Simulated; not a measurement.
# Cl₂H₃OScSi: single points with varied inputs, part 2 of 2

Gaussian basis; the settings change from run to run. The steps go on from the part before.

### Step 5. wPBEh/aug-cc-pVTZ

This run has atoms shaken by 0.08 Å.

The input, in.yaml:

```yaml
crystal:
  periodic: [false, false, false]
  atoms:
    - {symbol: Si, position_ang: [0.356502, -0.851096, 1.321915]}
    - {symbol: O, position_ang: [0.013750, -0.050871, -0.021210]}
    - {symbol: Sc, position_ang: [-0.520285, 0.928610, -1.677641]}
    - {symbol: Cl, position_ang: [-2.083817, -0.129602, -2.911417]}
    - {symbol: Cl, position_ang: [0.525891, 2.885080, -2.069954]}
    - {symbol: H, position_ang: [-0.564619, -0.745027, 2.166962]}
    - {symbol: H, position_ang: [0.687907, -2.342317, 1.148124]}
    - {symbol: H, position_ang: [1.546230, -0.021058, 1.929521]}
basis:
  gaussian: {orbitals: aug-cc-pVTZ}
hamiltonian: {xc: {name: wPBEh}}
output: {forces: true}
```

Run with:

```sh
dft run in.yaml --threads 4 --pin off --events-out ev --progress --plain --max-ram 10444MiB
```

Output:

```text
Functional definition: wPBEh
  name "wPBEh"
  cite "Heyd, Scuseria & Ernzerhof, J. Chem. Phys. 118, 8207 (2003) doi:10.1063/1.1564060"
  cite "Krukau, Vydrov, Izmaylov & Scuseria, J. Chem. Phys. 125, 224106 (2006) doi:10.1063/1.2404663"
  cite "Heyd & Scuseria, J. Chem. Phys. 120, 7274 (2004) doi:10.1063/1.1668634"
  cite "Ernzerhof & Perdew, J. Chem. Phys. 109, 3313 (1998) doi:10.1063/1.476928"
  cite "Perdew, Burke & Ernzerhof, Phys. Rev. Lett. 77, 3865 (1996) doi:10.1103/PhysRevLett.77.3865"
  parent pbe
  parameter a = 0.25
  parameter omega = 0.11/bohr
  exchange = wpbe_x - a*pbe_x_sr(omega) + a*exact_x_sr(omega)
  correlation = pbe_c
2175 factors; their error is unknown
163 factors; integrals over basis functions are off by at most 9.0e-6 eV
mean field evaluation 1: about -55702.9365 eV, gradient 6.7e1 eV
mean field evaluation 2: about -55545.9376 eV, gradient 2.5e2 eV
mean field evaluation 4: about -55709.8370 eV, gradient 2.2e1 eV
mean field evaluation 8: about -55711.0437 eV, gradient 2.5e-1 eV
mean field evaluation 16: about -55711.1678 eV, gradient 2.7e-4 eV
mean field -55711.16778187 eV, -2047.3476535981 hartree, gradient 4.1e-5 eV, S^2 0.000000; 0 other end points of the search recorded, 0 dependent functions left out
the calculation of the forces begins
reference -55711.16786215 eV, -2047.3476565482 hartree; 40, 40 occupied and 318, 318 virtual orbitals, 2175 factors
Total energy: -55711.16786215 eV, -2047.3476565482 hartree
Atom 0 at     0.356502    -0.851096     1.321915 Å, force     6.519256    -0.503364    -2.873627 eV/Å
Atom 1 at     0.013750    -0.050871    -0.021210 Å, force    -1.153154     1.495460    -3.376715 eV/Å
Atom 2 at    -0.520285     0.928610    -1.677641 Å, force     0.797081    -1.577053     2.539541 eV/Å
Atom 3 at    -2.083817    -0.129602    -2.911417 Å, force    -0.325079    -0.091421    -0.369506 eV/Å
Atom 4 at     0.525891     2.885080    -2.069954 Å, force     0.159608     0.464603    -0.208453 eV/Å
Atom 5 at    -0.564619    -0.745027     2.166962 Å, force    -5.379893     0.420375     4.677536 eV/Å
Atom 6 at     0.687907    -2.342317     1.148124 Å, force    -0.046063     0.763733    -0.094428 eV/Å
Atom 7 at     1.546230    -0.021058     1.929521 Å, force    -0.571756    -0.972333    -0.294348 eV/Å
Dipole moment:    -0.106530    -0.006982    -0.036316 e Å
```

Wall time 21 s (4 threads of Arm Neoverse V1, shared host); peak memory 2.1 GiB.

Largest force 7.142 eV/Å, dipole 0.54 D.

### Step 6. B97/6-31G

This run has multiplicity 3, high accuracy.

The input, in.yaml:

```yaml
crystal:
  periodic: [false, false, false]
  atoms:
    - {symbol: Si, position_ang: [0.432547, -0.733831, 1.356338]}
    - {symbol: O, position_ang: [-0.002238, 0.022221, -0.036103]}
    - {symbol: Sc, position_ang: [-0.506222, 0.866281, -1.600988]}
    - {symbol: Cl, position_ang: [-2.134712, -0.100683, -2.891256]}
    - {symbol: Cl, position_ang: [0.522222, 2.835939, -2.161406]}
    - {symbol: H, position_ang: [-0.703088, -0.696146, 2.313544]}
    - {symbol: H, position_ang: [0.786271, -2.146787, 1.063880]}
    - {symbol: H, position_ang: [1.605219, -0.046992, 1.955992]}
basis:
  gaussian: {orbitals: 6-31G}
magnetization: {spin_polarized: true, initial_magnetization: 2}
hamiltonian: {xc: {name: B97}}
accuracy: high
output: {forces: true}
```

Same command.

Output:

```text
Functional definition: B97
  name "B97"
  cite "Becke, J. Chem. Phys. 107, 8554 (1997) doi:10.1063/1.475007"
  parameter cx = 0.1943
  parameter cx0 = 0.8094
  parameter cx1 = 0.5073
  parameter cx2 = 0.7481
  parameter css0 = 0.1737
  parameter css1 = 2.3487
  parameter css2 = -2.4868
  parameter cos0 = 0.9454
  parameter cos1 = 0.7471
  parameter cos2 = -4.5961
  exchange = spin_sum(e_x_unif_s*poly(b97_u_x, cx0, cx1, cx2)) + cx*exact_x
  correlation = spin_sum(e_c_pw_same_spin*poly(b97_u_same, css0, css1, css2))
      + integral(e_c_pw_opposite_spin*poly(b97_u_opposite, cos0, cos1, cos2))
1954 factors; integrals over basis functions are off by at most 6.7e-9 eV
mean field evaluation 1: about -55701.8950 eV, gradient 4.2e1 eV
mean field evaluation 2: about -55626.1079 eV, gradient 1.3e2 eV
mean field evaluation 4: about -55706.7544 eV, gradient 1.8e1 eV
mean field evaluation 8: about -55709.0016 eV, gradient 1.7e0 eV
mean field evaluation 16: about -55709.1177 eV, gradient 5.6e-3 eV
mean field evaluation 32: about -55709.1177 eV, gradient 2.4e-5 eV
mean field evaluation 64: about -55708.9892 eV, gradient 2.3e0 eV
mean field evaluation 96: about -55709.0527 eV, gradient 9.3e-1 eV
mean field -55709.11771894 eV, -2047.2723151747 hartree, gradient 3.9e-8 eV, S^2 2.005867; 10 other end points of the search recorded, 0 dependent functions left out
the calculation of the forces begins
reference -55709.11772354 eV, -2047.2723153438 hartree; 41, 39 occupied and 42, 44 virtual orbitals, 1954 factors
Total energy: -55709.11772354 eV, -2047.2723153438 hartree
Atom 0 at     0.432547    -0.733831     1.356338 Å, force     0.263335    -1.358595     2.110011 eV/Å
Atom 1 at    -0.002238     0.022221    -0.036103 Å, force     0.036483     0.269432    -0.353644 eV/Å
Atom 2 at    -0.506222     0.866281    -1.600988 Å, force    -0.189554     0.323297    -0.606657 eV/Å
Atom 3 at    -2.134712    -0.100683    -2.891256 Å, force    -1.345361    -0.817764    -1.046418 eV/Å
Atom 4 at     0.522222     2.835939    -2.161406 Å, force     0.863150     1.624401    -0.441174 eV/Å
Atom 5 at    -0.703088    -0.696146     2.313544 Å, force    -0.168418     0.035264     0.266467 eV/Å
Atom 6 at     0.786271    -2.146787     1.063880 Å, force     0.179225    -0.301543    -0.048404 eV/Å
Atom 7 at     1.605219    -0.046992     1.955992 Å, force     0.361140     0.225509     0.119819 eV/Å
Dipole moment:     0.264039    -0.381645     0.734508 e Å
```

It took 92 s on 4 threads of Arm Neoverse V1, shared host; peak memory 1.5 GiB.

Largest force 2.523 eV/Å, dipole 4.17 D, ⟨S²⟩ 2.006.

### Step 7. wB97X-V/aug-cc-pVTZ

Set apart from the defaults: charge +1, multiplicity 2.

Edit in.yaml of step 6 so:

```diff
@@ -12,6 +12,5 @@
 basis:
-  gaussian: {orbitals: 6-31G}
-magnetization: {spin_polarized: true, initial_magnetization: 2}
-hamiltonian: {xc: {name: B97}}
-accuracy: high
-output: {forces: true}
+  gaussian: {orbitals: aug-cc-pVTZ}
+total_charge: 1
+magnetization: {spin_polarized: true, initial_magnetization: 1}
+hamiltonian: {xc: {name: wB97X-V}}
```

The command is unchanged.

Output:

```text
Functional definition: wB97X-V
  name "wB97X-V"
  cite "Mardirossian & Head-Gordon, Phys. Chem. Chem. Phys. 16, 9904 (2014) doi:10.1039/C3CP54374A"
  cite "Becke, J. Chem. Phys. 107, 8554 (1997) doi:10.1063/1.475007"
  cite "Vydrov & Van Voorhis, J. Chem. Phys. 133, 244103 (2010) doi:10.1063/1.3521275"
  parameter omega = 0.3/bohr
  parameter cx = 0.167
  parameter cx1 = 0.603
  parameter cx2 = 1.194
  parameter css0 = 0.556
  parameter css1 = -0.257
  parameter cos0 = 1.219
  parameter cos1 = -1.850
  parameter b = 6.0
  parameter c = 0.01
  exchange = spin_sum(e_x_unif_sr(omega)*poly(b97_u_x, 1 - cx, cx1, cx2)) + cx*exact_x_sr(omega) + exact_x_lr(omega)
  correlation = spin_sum(e_c_pw_same_spin*poly(b97_u_same, css0, css1))
      + integral(e_c_pw_opposite_spin*poly(b97_u_opposite, cos0, cos1)) + vv10(b, c)
2053 factors; their error is unknown
612 factors; integrals over basis functions are off by at most 2.8e-5 eV
mean field evaluation 1: about -55695.3006 eV, gradient 5.9e1 eV
mean field evaluation 2: about -55675.5139 eV, gradient 9.3e1 eV
mean field evaluation 4: about -55708.7841 eV, gradient 6.8e0 eV
mean field evaluation 8: about -55709.0554 eV, gradient 3.7e-1 eV
mean field evaluation 16: about -55709.1401 eV, gradient 4.8e-2 eV
mean field evaluation 32: about -55709.1410 eV, gradient 1.3e-3 eV
mean field evaluation 64: about -55709.0464 eV, gradient 3.9e-1 eV
mean field -55709.14103638 eV, -2047.2731720748 hartree, gradient 1.1e-5 eV, S^2 0.767695; 6 other end points of the search recorded, 0 dependent functions left out
reference -55709.14103300 eV, -2047.2731719507 hartree; 40, 39 occupied and 318, 319 virtual orbitals, 2053 factors
Total energy: -55709.14103300 eV, -2047.2731719507 hartree
```

Run time: 4.4 min. Hardware: 4 threads of Arm Neoverse V1, shared host; peak memory 4.1 GiB.

⟨S²⟩ 0.768.

### Step 8. B3LYP/def2-TZVPD

This run has charge +1, multiplicity 2, D4 dispersion.

Edit in.yaml of step 7 so:

```diff
@@ -12,5 +12,6 @@
 basis:
-  gaussian: {orbitals: aug-cc-pVTZ}
+  gaussian: {orbitals: def2-TZVPD}
 total_charge: 1
 magnetization: {spin_polarized: true, initial_magnetization: 1}
-hamiltonian: {xc: {name: wB97X-V}}
+hamiltonian: {xc: {name: B3LYP}, dispersion: d4}
+output: {forces: true}
```

Launched as before.

Output:

```text
Functional definition: B3LYP
  name "B3LYP"
  cite "Stephens, Devlin, Chabalowski & Frisch, J. Phys. Chem. 98, 11623 (1994) doi:10.1021/j100096a001"
  cite "Becke, Phys. Rev. A 38, 3098 (1988) doi:10.1103/PhysRevA.38.3098"
  cite "Lee, Yang & Parr, Phys. Rev. B 37, 785 (1988) doi:10.1103/PhysRevB.37.785"
  cite "Vosko, Wilk & Nusair, Can. J. Phys. 58, 1200 (1980) doi:10.1139/p80-159"
  parameter a0 = 0.2
  parameter ax = 0.72
  parameter ac = 0.81
  exchange = (1 - a0 - ax)*slater_x + ax*b88_x + a0*exact_x
  correlation = (1 - ac)*vwn_rpa_c + ac*lyp_c
1775 factors; their error is unknown
mean field evaluation 1: about -55704.7189 eV, gradient 6.5e1 eV
mean field evaluation 2: about -55480.9599 eV, gradient 1.8e2 eV
mean field evaluation 4: about -55715.1282 eV, gradient 2.3e1 eV
mean field evaluation 8: about -55719.6177 eV, gradient 3.3e0 eV
mean field evaluation 16: about -55719.7777 eV, gradient 1.3e-2 eV
mean field evaluation 32: about -55719.7777 eV, gradient 3.5e-5 eV
mean field evaluation 64: about -55719.1137 eV, gradient 3.6e0 eV
mean field -55719.77767856 eV, -2047.6640614652 hartree, gradient 4.3e-6 eV, S^2 0.759104; 10 other end points of the search recorded, 0 dependent functions left out
the calculation of the forces begins
reference -55719.77805558 eV, -2047.6640753205 hartree; 40, 39 occupied and 210, 211 virtual orbitals, 1775 factors
Total energy: -55720.07445064 eV, -2047.6749676379 hartree
Atom 0 at     0.432547    -0.733831     1.356338 Å, force    -0.747535    -0.891260     0.677213 eV/Å
Atom 1 at    -0.002238     0.022221    -0.036103 Å, force     0.328788    -0.123635     0.418273 eV/Å
Atom 2 at    -0.506222     0.866281    -1.600988 Å, force    -0.192580     0.317266    -0.588153 eV/Å
Atom 3 at    -2.134712    -0.100683    -2.891256 Å, force    -0.208461    -0.132178    -0.156083 eV/Å
Atom 4 at     0.522222     2.835939    -2.161406 Å, force     0.135595     0.245247    -0.060282 eV/Å
Atom 5 at    -0.703088    -0.696146     2.313544 Å, force     0.129457     0.222403    -0.093200 eV/Å
Atom 6 at     0.786271    -2.146787     1.063880 Å, force     0.226432     0.105557    -0.165131 eV/Å
Atom 7 at     1.605219    -0.046992     1.955992 Å, force     0.328304     0.256599    -0.032637 eV/Å
Dipole moment:     0.250853    -0.292509     0.594017 e Å
```

It took 69 s on 4 threads of Arm Neoverse V1, shared host; peak memory 1.5 GiB.

Largest force 1.346 eV/Å, ⟨S²⟩ 0.759.

### Step 9. The runs in one table

```csv
level,charge,multiplicity,geometry,functions,energy (eV),time
B97M-V/def2-TZVPP,0,1,relaxed,263,-55713.996,13 s
CAM-B3LYP/x2c-TZVPPall,0,1,shaken,263,-55920.893,5.5 s
B2PLYP/aug-pcseg-2,0,3,relaxed,346,-55708.431,4 min
wPBEh/aug-cc-pVTZ,0,1,shaken,358,-55711.168,21 s
B97/6-31G,0,3,relaxed,83,-55709.118,92 s
wB97X-V/aug-cc-pVTZ,1,2,relaxed,358,-55709.141,4.4 min
B3LYP/def2-TZVPD,1,2,relaxed,250,-55720.074,69 s
```

### Step 10. Outcome

This closing draws on all 2 parts.

```
quantity                          value
    runs                              7
quickest  CAM-B3LYP/x2c-TZVPPall, 5.5 s
 slowest   wB97X-V/aug-cc-pVTZ, 4.4 min
```

What this shows: The runs differ in state or geometry as well as level, so their energies can't be set against each other. wB97X-V/aug-cc-pVTZ took 48 times as long as CAM-B3LYP/x2c-TZVPPall. The jobs differ in tasks and options as well as level. At the PBE0-D4/def2-TZVP geometry and in the same state, runs without warnings or point charges leave forces up to 0.53 eV/Å (B97M-V/def2-TZVPP), against 7.1 eV/Å where the atoms were moved.
